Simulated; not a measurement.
KPbO3 under changes of volume

One of the cells (16.585 Å³/atom); the others are scaled copies at fixed shape and fractional positions:

```
CELL_PARAMETERS angstrom
4.36078 0.00000 0.00000
0.00000 4.36078 0.00000
0.00000 0.00000 4.36078
ATOMIC_POSITIONS crystal
Pb 0.50000 0.50000 0.50000
K 0.00000 0.00000 0.00000
O 0.00000 0.50000 0.50000
O 0.50000 0.00000 0.50000
O 0.50000 0.50000 0.00000
```

The cell comes from a database or a generator and needn't be the stable form of this composition.

```yaml
Program: an electronic-structure code
Functional: PBEsol
Potentials_or_basis: built-in PAW
Cutoff: "420 eV (not typed: the program's choice for these potentials)"
k_mesh: 6 × 6 × 6
Occupations: fermi-dirac, width 0.05 eV
Spin: no spin polarisation
```

| volume (Å³/atom) | energy over the lowest point (meV/atom) | pressure (GPa) |
| --- | --- | --- |
| 15.590 | 0.00 | 0.1 |
| 15.922 | 1.72 | -1.5 |
| 16.254 | 6.37 | -3.0 |
| 16.585 | ? | ? |
| 16.917 | 23.78 | -5.4 |
| 17.249 | 35.99 | -6.4 |
| 17.580 | 50.25 | -7.3 |

Question: What does the run at 16.585 Å³/atom give?

Answer: Energy over the lowest point 13.87 meV/atom; pressure -4.2 GPa.

Worked out: A Birch-Murnaghan fit of order 3 (a polynomial in V^(-2/3)) to the other rows has its minimum at 15.58 Å³/atom, just outside them, with B0 = V·E''(V) = 75 GPa and B' = 3.4. It gives 13.82 meV/atom at 16.585 Å³/atom, against the run's 13.87, and -dE/dV = -4.2 GPa, against -4.2.

Energies are extrapolated to zero smearing.

Caveats: an odd number of electrons without spin polarisation forces a metal; a magnetic or distorted state may lie lower; the PAW data sets come from PBE, with cores solved anew for the run's functional, which leaves a small shift of forces and pressure.

Cost: 7 timed runs behind this (PBEsol single point; inputs of 5 atoms) took 1.7 to 2.6 s of wall time each (median 1.8 s), on one thread of Intel Xeon at 2.3 GHz. Launch command: `dft run input.yaml --threads 1 --pin off --max-ram 3584MiB --backend cpu --events-out ev --progress --plain --runs-dir out`. The hosts were shared, so the times are rough. The program was a development build.
